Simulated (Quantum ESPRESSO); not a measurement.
# CoIr (P-6m2) in Quantum ESPRESSO: reference runs

Aim: a first look at CoIr with PBEsol, on the cell as given and on a disturbed one.

Program: Quantum ESPRESSO 7.5. These are calculated values, not measurements. Logs are shortened: lines on timing, memory, paths and dates and some standing lists are left out, and cuts for length are marked.

### Step 1. The crystal as given

It takes space group P-6m2 (No. 187, hexagonal). Conventional cell: a = 2.675 Å, b = 2.675 Å, c = 4.103 Å, α = 90.00°, β = 90.00°, γ = 120.00°. Ir (site symmetry -6m2) has 6 Co at 2.57 Å and 6 Ir at 2.67 Å as nearest neighbours. Around Co (site symmetry -6m2) lie 6 Ir at 2.57 Å and 6 Co at 2.67 Å.

The cell comes from a database or a generator and needn't be the stable form of this composition.

### Step 2. Single point, PBEsol, collinear spin, ferromagnetic start

File pw.in:

```
&CONTROL
  calculation = 'scf'
  prefix = 'pwscf'
  outdir = './tmp'
  pseudo_dir = './pseudo'
  tprnfor = .true.
  tstress = .true.
  disk_io = 'low'
/
&SYSTEM
  ibrav = 0
  celldm(1) = 8
  nat = 2
  ntyp = 2
  ecutwfc = 56
  ecutrho = 448
  nbnd = 27
  occupations = 'smearing'
  smearing = 'fd'
  degauss = 0.00367493
  nspin = 2
  starting_magnetization(1) = 0.04
  starting_magnetization(2) = 0.1176
/
&ELECTRONS
  conv_thr = 4d-10
  electron_maxstep = 120
  mixing_beta = 0.3
/
ATOMIC_SPECIES
Ir   192.2170 ir_pbesol_v1.2.uspp.F.UPF
Co    58.9332 co_pbesol_v1.2.uspp.F.UPF
CELL_PARAMETERS alat
  0.6317920971918   0.0000000000000   0.0000000000000
 -0.3158960486077   0.5471480060875   0.0000000000000
  0.0000000000000   0.0000000000000   0.9690801388157
ATOMIC_POSITIONS crystal
Ir     0.6666666667    0.3333333333    0.5000000000
Co     0.0000000000    0.0000000000    0.0000000000
K_POINTS automatic
11 11 7 0 0 0
```

File pp_density.in:

```
&INPUTPP
  prefix = 'pwscf'
  outdir = './tmp'
  filplot = 'density.dat'
  plot_num = 0
/
&PLOT
  nfile = 1
  filepp(1) = 'density.dat'
  iflag = 3
  output_format = 6
  fileout = 'density.cube'
/
```

File pp_potential.in:

```
&INPUTPP
  prefix = 'pwscf'
  outdir = './tmp'
  filplot = 'potential.dat'
  plot_num = 11
/
&PLOT
  nfile = 1
  filepp(1) = 'potential.dat'
  iflag = 3
  output_format = 6
  fileout = 'potential.cube'
/
```

File pp_spin.in:

```
&INPUTPP
  prefix = 'pwscf'
  outdir = './tmp'
  filplot = 'spin.dat'
  plot_num = 6
/
&PLOT
  nfile = 1
  filepp(1) = 'spin.dat'
  iflag = 3
  output_format = 6
  fileout = 'spin.cube'
/
```

Potentials or basis: GBRV 1.5 PBEsol.

On the command line:

```
$ OMP_NUM_THREADS=1 mpirun -n 2 pw.x -nk 2 -in pw.in > pw.out
$ OMP_NUM_THREADS=1 mpirun -n 1 pp.x -in pp_density.in > pp_density.out
$ OMP_NUM_THREADS=1 mpirun -n 1 pp.x -in pp_potential.in > pp_potential.out
$ OMP_NUM_THREADS=1 mpirun -n 1 pp.x -in pp_spin.in > pp_spin.out
```

pw.out:

```text
This program is part of the open-source Quantum ESPRESSO suite
     for quantum simulation of materials; please cite
[... 13 lines left out ...]
     --------------------
     sticks:   dense  smooth     PW     G-vecs:    dense   smooth      PW
     Sum         793     385    121                27389     9661    1701

     Using Slab Decomposition

     bravais-lattice index     =            0
     lattice parameter (alat)  =       8.0000  a.u.
     unit-cell volume          =     171.5176 (a.u.)^3
     number of atoms/cell      =            2
     number of atomic types    =            2
     number of electrons       =        32.00
     number of Kohn-Sham states=           27
     kinetic-energy cutoff     =      56.0000  Ry
     charge density cutoff     =     448.0000  Ry
     scf convergence threshold =      4.0E-10
     mixing beta               =       0.3000
     number of iterations used =            8  plain     mixing
     Exchange-correlation= SLA  PW   PSX  PSC
                           (   1   4  10   8   0   0   0)

     celldm(1)=   8.000000  celldm(2)=   0.000000  celldm(3)=   0.000000
     celldm(4)=   0.000000  celldm(5)=   0.000000  celldm(6)=   0.000000

     crystal axes: (cart. coord. in units of alat)
               a(1) = (   0.631792   0.000000   0.000000 )
               a(2) = (  -0.315896   0.547148   0.000000 )
               a(3) = (   0.000000   0.000000   0.969080 )

     reciprocal axes: (cart. coord. in units 2 pi/alat)
               b(1) = (  1.582799  0.913830 -0.000000 )
               b(2) = (  0.000000  1.827659  0.000000 )
               b(3) = (  0.000000 -0.000000  1.031906 )

     PseudoPot. # 1 for Ir read from file:
     ir_pbesol_v1.2.uspp.F.UPF
     Pseudo is Ultrasoft + core correction, Zval = 15.0
     Generated by new atomic code, or converted to UPF format
     Using radial grid of  983 points,  7 beta functions with:
                l(1) =   0
                l(2) =   0
                l(3) =   1
                l(4) =   1
                l(5) =   1
                l(6) =   2
                l(7) =   2
     Q(r) pseudized with  8 coefficients,  rinner =    1.400   1.400   1.400
                                                       1.400   1.400

     PseudoPot. # 2 for Co read from file:
     co_pbesol_v1.2.uspp.F.UPF
     Pseudo is Ultrasoft + core correction, Zval = 17.0
     Generated by new atomic code, or converted to UPF format
     Using radial grid of  863 points,  6 beta functions with:
                l(1) =   0
                l(2) =   0
                l(3) =   1
                l(4) =   1
                l(5) =   2
                l(6) =   2
     Q(r) pseudized with  8 coefficients,  rinner =    1.200   1.200   1.200
                                                       1.200   1.200

     atomic species   valence    mass     pseudopotential
     Ir               15.00   192.21700     Ir( 1.00)
     Co               17.00    58.93320     Co( 1.00)

     Starting magnetic structure
     atomic species   magnetization
     Ir              0.040
     Co              0.118

     12 Sym. Ops. (no inversion) found

   Cartesian axes

     site n.     atom                  positions (alat units)
         1        Ir     tau(   1) = (   0.3158960   0.1823827   0.4845401  )
         2        Co     tau(   2) = (   0.0000000   0.0000000   0.0000000  )

     number of k points=    64  Fermi-Dirac smearing, width (Ry)=  0.0037
                       cart. coord. in units 2pi/alat
        k(    1) = (   0.0000000   0.0000000   0.0000000), wk =   0.0011806
        k(    2) = (   0.0000000   0.0000000   0.1474152), wk =   0.0023613
        k(    3) = (   0.0000000   0.0000000   0.2948304), wk =   0.0023613
        k(    4) = (   0.0000000   0.0000000   0.4422456), wk =   0.0023613
        k(    5) = (   0.0000000   0.1661508   0.0000000), wk =   0.0070838
        k(    6) = (   0.0000000   0.1661508   0.1474152), wk =   0.0141677
[... 56 lines left out ...]
        k(   63) = (   0.4316725   0.9138295   0.2948304), wk =   0.0141677
        k(   64) = (   0.4316725   0.9138295   0.4422456), wk =   0.0141677

     Dense  grid:    27389 G-vectors     FFT dimensions: (  36,  36,  54)

     Smooth grid:     9661 G-vectors     FFT dimensions: (  25,  25,  40)

     Check: negative core charge=   -0.000015
     Generating pointlists ...
     new r_m :   0.2502 (alat units)  2.0014 (a.u.) for type    1
     new r_m :   0.2502 (alat units)  2.0014 (a.u.) for type    2

     Initial potential from superposition of free atoms

     starting charge      30.5000, renormalised to      32.0000

     negative rho (up, down):  1.961E-01 1.811E-01
     Starting wfcs are   25 randomized atomic wfcs +    2 random wfcs

     Self-consistent Calculation

     iteration #  1     ecut=    56.00 Ry     beta= 0.30
     Davidson diagonalization with overlap
     ethr =  1.00E-02,  avg # of iterations =  5.6

     negative rho (up, down):  1.809E-01 1.676E-01

     total energy              =    -478.30241601 Ry
     estimated scf accuracy    <       6.98661676 Ry

     total magnetization       =     1.64 Bohr mag/cell
     absolute magnetization    =     1.70 Bohr mag/cell

     iteration #  2     ecut=    56.00 Ry     beta= 0.30
     Davidson diagonalization with overlap
     ethr =  1.00E-02,  avg # of iterations =  2.0

     negative rho (up, down):  1.717E-01 1.596E-01

     total energy              =    -478.85202535 Ry
     estimated scf accuracy    <      11.83837298 Ry

     total magnetization       =     0.29 Bohr mag/cell
     absolute magnetization    =     0.35 Bohr mag/cell

     iteration #  3     ecut=    56.00 Ry     beta= 0.30
     Davidson diagonalization with overlap
     ethr =  1.00E-02,  avg # of iterations =  1.2

     negative rho (up, down):  1.670E-01 1.551E-01

     total energy              =    -479.83330060 Ry
     estimated scf accuracy    <       0.85284693 Ry

     total magnetization       =     2.20 Bohr mag/cell
     absolute magnetization    =     2.29 Bohr mag/cell

     iteration #  4     ecut=    56.00 Ry     beta= 0.30
     Davidson diagonalization with overlap
     ethr =  2.67E-03,  avg # of iterations =  2.2

     negative rho (up, down):  1.619E-01 1.507E-01

     total energy              =    -479.88672244 Ry
     estimated scf accuracy    <       0.20183790 Ry

     total magnetization       =     1.53 Bohr mag/cell
     absolute magnetization    =     1.64 Bohr mag/cell

     iteration #  5     ecut=    56.00 Ry     beta= 0.30
     Davidson diagonalization with overlap
     ethr =  6.31E-04,  avg # of iterations =  3.3

     negative rho (up, down):  1.619E-01 1.507E-01

     total energy              =    -479.91180425 Ry
     estimated scf accuracy    <       0.47954270 Ry

     total magnetization       =     2.24 Bohr mag/cell
     absolute magnetization    =     2.35 Bohr mag/cell

     iteration #  6     ecut=    56.00 Ry     beta= 0.30
     Davidson diagonalization with overlap
     ethr =  6.31E-04,  avg # of iterations =  1.0

     negative rho (up, down):  1.619E-01 1.507E-01

     total energy              =    -479.93164784 Ry
     estimated scf accuracy    <       0.01136832 Ry

     total magnetization       =     1.95 Bohr mag/cell
     absolute magnetization    =     2.08 Bohr mag/cell

     iteration #  7     ecut=    56.00 Ry     beta= 0.30
     Davidson diagonalization with overlap
     ethr =  3.55E-05,  avg # of iterations =  1.3

     negative rho (up, down):  1.615E-01 1.495E-01

     total energy              =    -479.93325316 Ry
     estimated scf accuracy    <       0.01143391 Ry

     total magnetization       =     1.95 Bohr mag/cell
     absolute magnetization    =     2.08 Bohr mag/cell

     iteration #  8     ecut=    56.00 Ry     beta= 0.30
     Davidson diagonalization with overlap
     ethr =  3.55E-05,  avg # of iterations =  1.0

     negative rho (up, down):  1.618E-01 1.494E-01

     total energy              =    -479.93204144 Ry
     estimated scf accuracy    <       0.05322142 Ry

     total magnetization       =     2.08 Bohr mag/cell
     absolute magnetization    =     2.22 Bohr mag/cell

     iteration #  9     ecut=    56.00 Ry     beta= 0.30
     Davidson diagonalization with overlap
     ethr =  3.55E-05,  avg # of iterations =  1.0

     negative rho (up, down):  1.623E-01 1.490E-01

     total energy              =    -479.93118353 Ry
     estimated scf accuracy    <       0.01999062 Ry

     total magnetization       =     2.04 Bohr mag/cell
     absolute magnetization    =     2.19 Bohr mag/cell

     iteration # 10     ecut=    56.00 Ry     beta= 0.30
     Davidson diagonalization with overlap
     ethr =  3.55E-05,  avg # of iterations =  1.0

     negative rho (up, down):  1.626E-01 1.488E-01

     total energy              =    -479.93137198 Ry
     estimated scf accuracy    <       0.00306591 Ry

     total magnetization       =     2.04 Bohr mag/cell
     absolute magnetization    =     2.20 Bohr mag/cell

     iteration # 11     ecut=    56.00 Ry     beta= 0.30
     Davidson diagonalization with overlap
     ethr =  9.58E-06,  avg # of iterations =  1.1

     negative rho (up, down):  1.626E-01 1.487E-01

     total energy              =    -479.93153224 Ry
     estimated scf accuracy    <       0.00003857 Ry

     total magnetization       =     2.03 Bohr mag/cell
     absolute magnetization    =     2.21 Bohr mag/cell

     iteration # 12     ecut=    56.00 Ry     beta= 0.30
     Davidson diagonalization with overlap
     ethr =  1.21E-07,  avg # of iterations =  1.5

     negative rho (up, down):  1.627E-01 1.486E-01

     total energy              =    -479.93153559 Ry
     estimated scf accuracy    <       0.00000102 Ry

     total magnetization       =     2.03 Bohr mag/cell
     absolute magnetization    =     2.21 Bohr mag/cell

     iteration # 13     ecut=    56.00 Ry     beta= 0.30
     Davidson diagonalization with overlap
     ethr =  3.18E-09,  avg # of iterations =  2.0

     negative rho (up, down):  1.627E-01 1.486E-01

     total energy              =    -479.93153620 Ry
     estimated scf accuracy    <       0.00000020 Ry

     total magnetization       =     2.04 Bohr mag/cell
     absolute magnetization    =     2.21 Bohr mag/cell

     iteration # 14     ecut=    56.00 Ry     beta= 0.30
     Davidson diagonalization with overlap
     ethr =  6.14E-10,  avg # of iterations =  2.0

     negative rho (up, down):  1.628E-01 1.486E-01

     total energy              =    -479.93153629 Ry
     estimated scf accuracy    <       0.00000004 Ry

     total magnetization       =     2.04 Bohr mag/cell
     absolute magnetization    =     2.22 Bohr mag/cell

     iteration # 15     ecut=    56.00 Ry     beta= 0.30
     Davidson diagonalization with overlap
     ethr =  1.34E-10,  avg # of iterations =  1.5

     negative rho (up, down):  1.628E-01 1.486E-01

     total energy              =    -479.93153632 Ry
     estimated scf accuracy    <       0.00000001 Ry

     total magnetization       =     2.04 Bohr mag/cell
     absolute magnetization    =     2.21 Bohr mag/cell

     iteration # 16     ecut=    56.00 Ry     beta= 0.30
     Davidson diagonalization with overlap
     ethr =  3.55E-11,  avg # of iterations =  1.6

     negative rho (up, down):  1.628E-01 1.486E-01

     total energy              =    -479.93153632 Ry
     estimated scf accuracy    <          3.4E-09 Ry

     total magnetization       =     2.04 Bohr mag/cell
     absolute magnetization    =     2.22 Bohr mag/cell

     iteration # 17     ecut=    56.00 Ry     beta= 0.30
     Davidson diagonalization with overlap
     ethr =  1.05E-11,  avg # of iterations =  1.8

     negative rho (up, down):  1.628E-01 1.486E-01

     Magnetic moment per site  (integrated on atomic sphere of radius R)
     atom   1 (R=0.250)  charge= 12.3162  magn=  0.3269
     atom   2 (R=0.250)  charge= 15.7531  magn=  1.7717

     End of self-consistent calculation

     Number of k-points >= 100: set verbosity='high' to print the bands.

     the Fermi energy is    21.4751 ev

!    total energy              =    -479.93153633 Ry
     estimated scf accuracy    <          3.5E-10 Ry
     smearing contrib. (-TS)   =      -0.00167428 Ry
     internal energy E=F+TS    =    -479.92986204 Ry

     The total energy is F=E-TS. E is the sum of the following terms:
     one-electron contribution =    -173.70590090 Ry
     hartree contribution      =     112.02742044 Ry
     xc contribution           =     -82.54937157 Ry
     ewald contribution        =    -335.70201001 Ry

     total magnetization       =     2.04 Bohr mag/cell
     absolute magnetization    =     2.22 Bohr mag/cell

     convergence has been achieved in  17 iterations

     negative rho (up, down):  1.628E-01 1.486E-01

     Forces acting on atoms (cartesian axes, Ry/au):

     atom    1 type  1   force =     0.00000000    0.00000000    0.00000000
     atom    2 type  2   force =     0.00000000    0.00000000    0.00000000

     Total force =     0.000000     Total SCF correction =     0.000000

     Computing stress (Cartesian axis) and pressure

     negative rho (up, down):  1.628E-01 1.486E-01
          total   stress  (Ry/bohr**3)                   (kbar)     P=      -42.13
  -0.00047321  -0.00000000   0.00000000          -69.61       -0.00        0.00
  -0.00000000  -0.00047321   0.00000000           -0.00      -69.61        0.00
   0.00000000   0.00000000   0.00008724            0.00        0.00       12.83

=------------------------------------------------------------------------------=
   JOB DONE.
=------------------------------------------------------------------------------=
```

Wall time 71 s (2 MPI ranks of Intel Xeon at 2.70GHz, shared host); peak memory 0.3 GiB.

Results:

```
Free energy                                           : -6529.8012 eV
Pressure                                              : -4.2 GPa
Band gap on the k mesh                                : none (metal or under the smearing width)
Net moment                                            : 2.04 μB per cell
Absolute moment                                       : 2.22 μB per cell
Site moments                                          : Ir +0.33; Co +1.77 μB
Valence electrons inside the program's atomic spheres : Ir 12.32; Co 15.75
```

Stress tensor (GPa, compression positive):
```
-6.96  0.00  0.00
 0.00 -6.96  0.00
 0.00  0.00  1.28
```

(Part 1 of 2 ends here.)
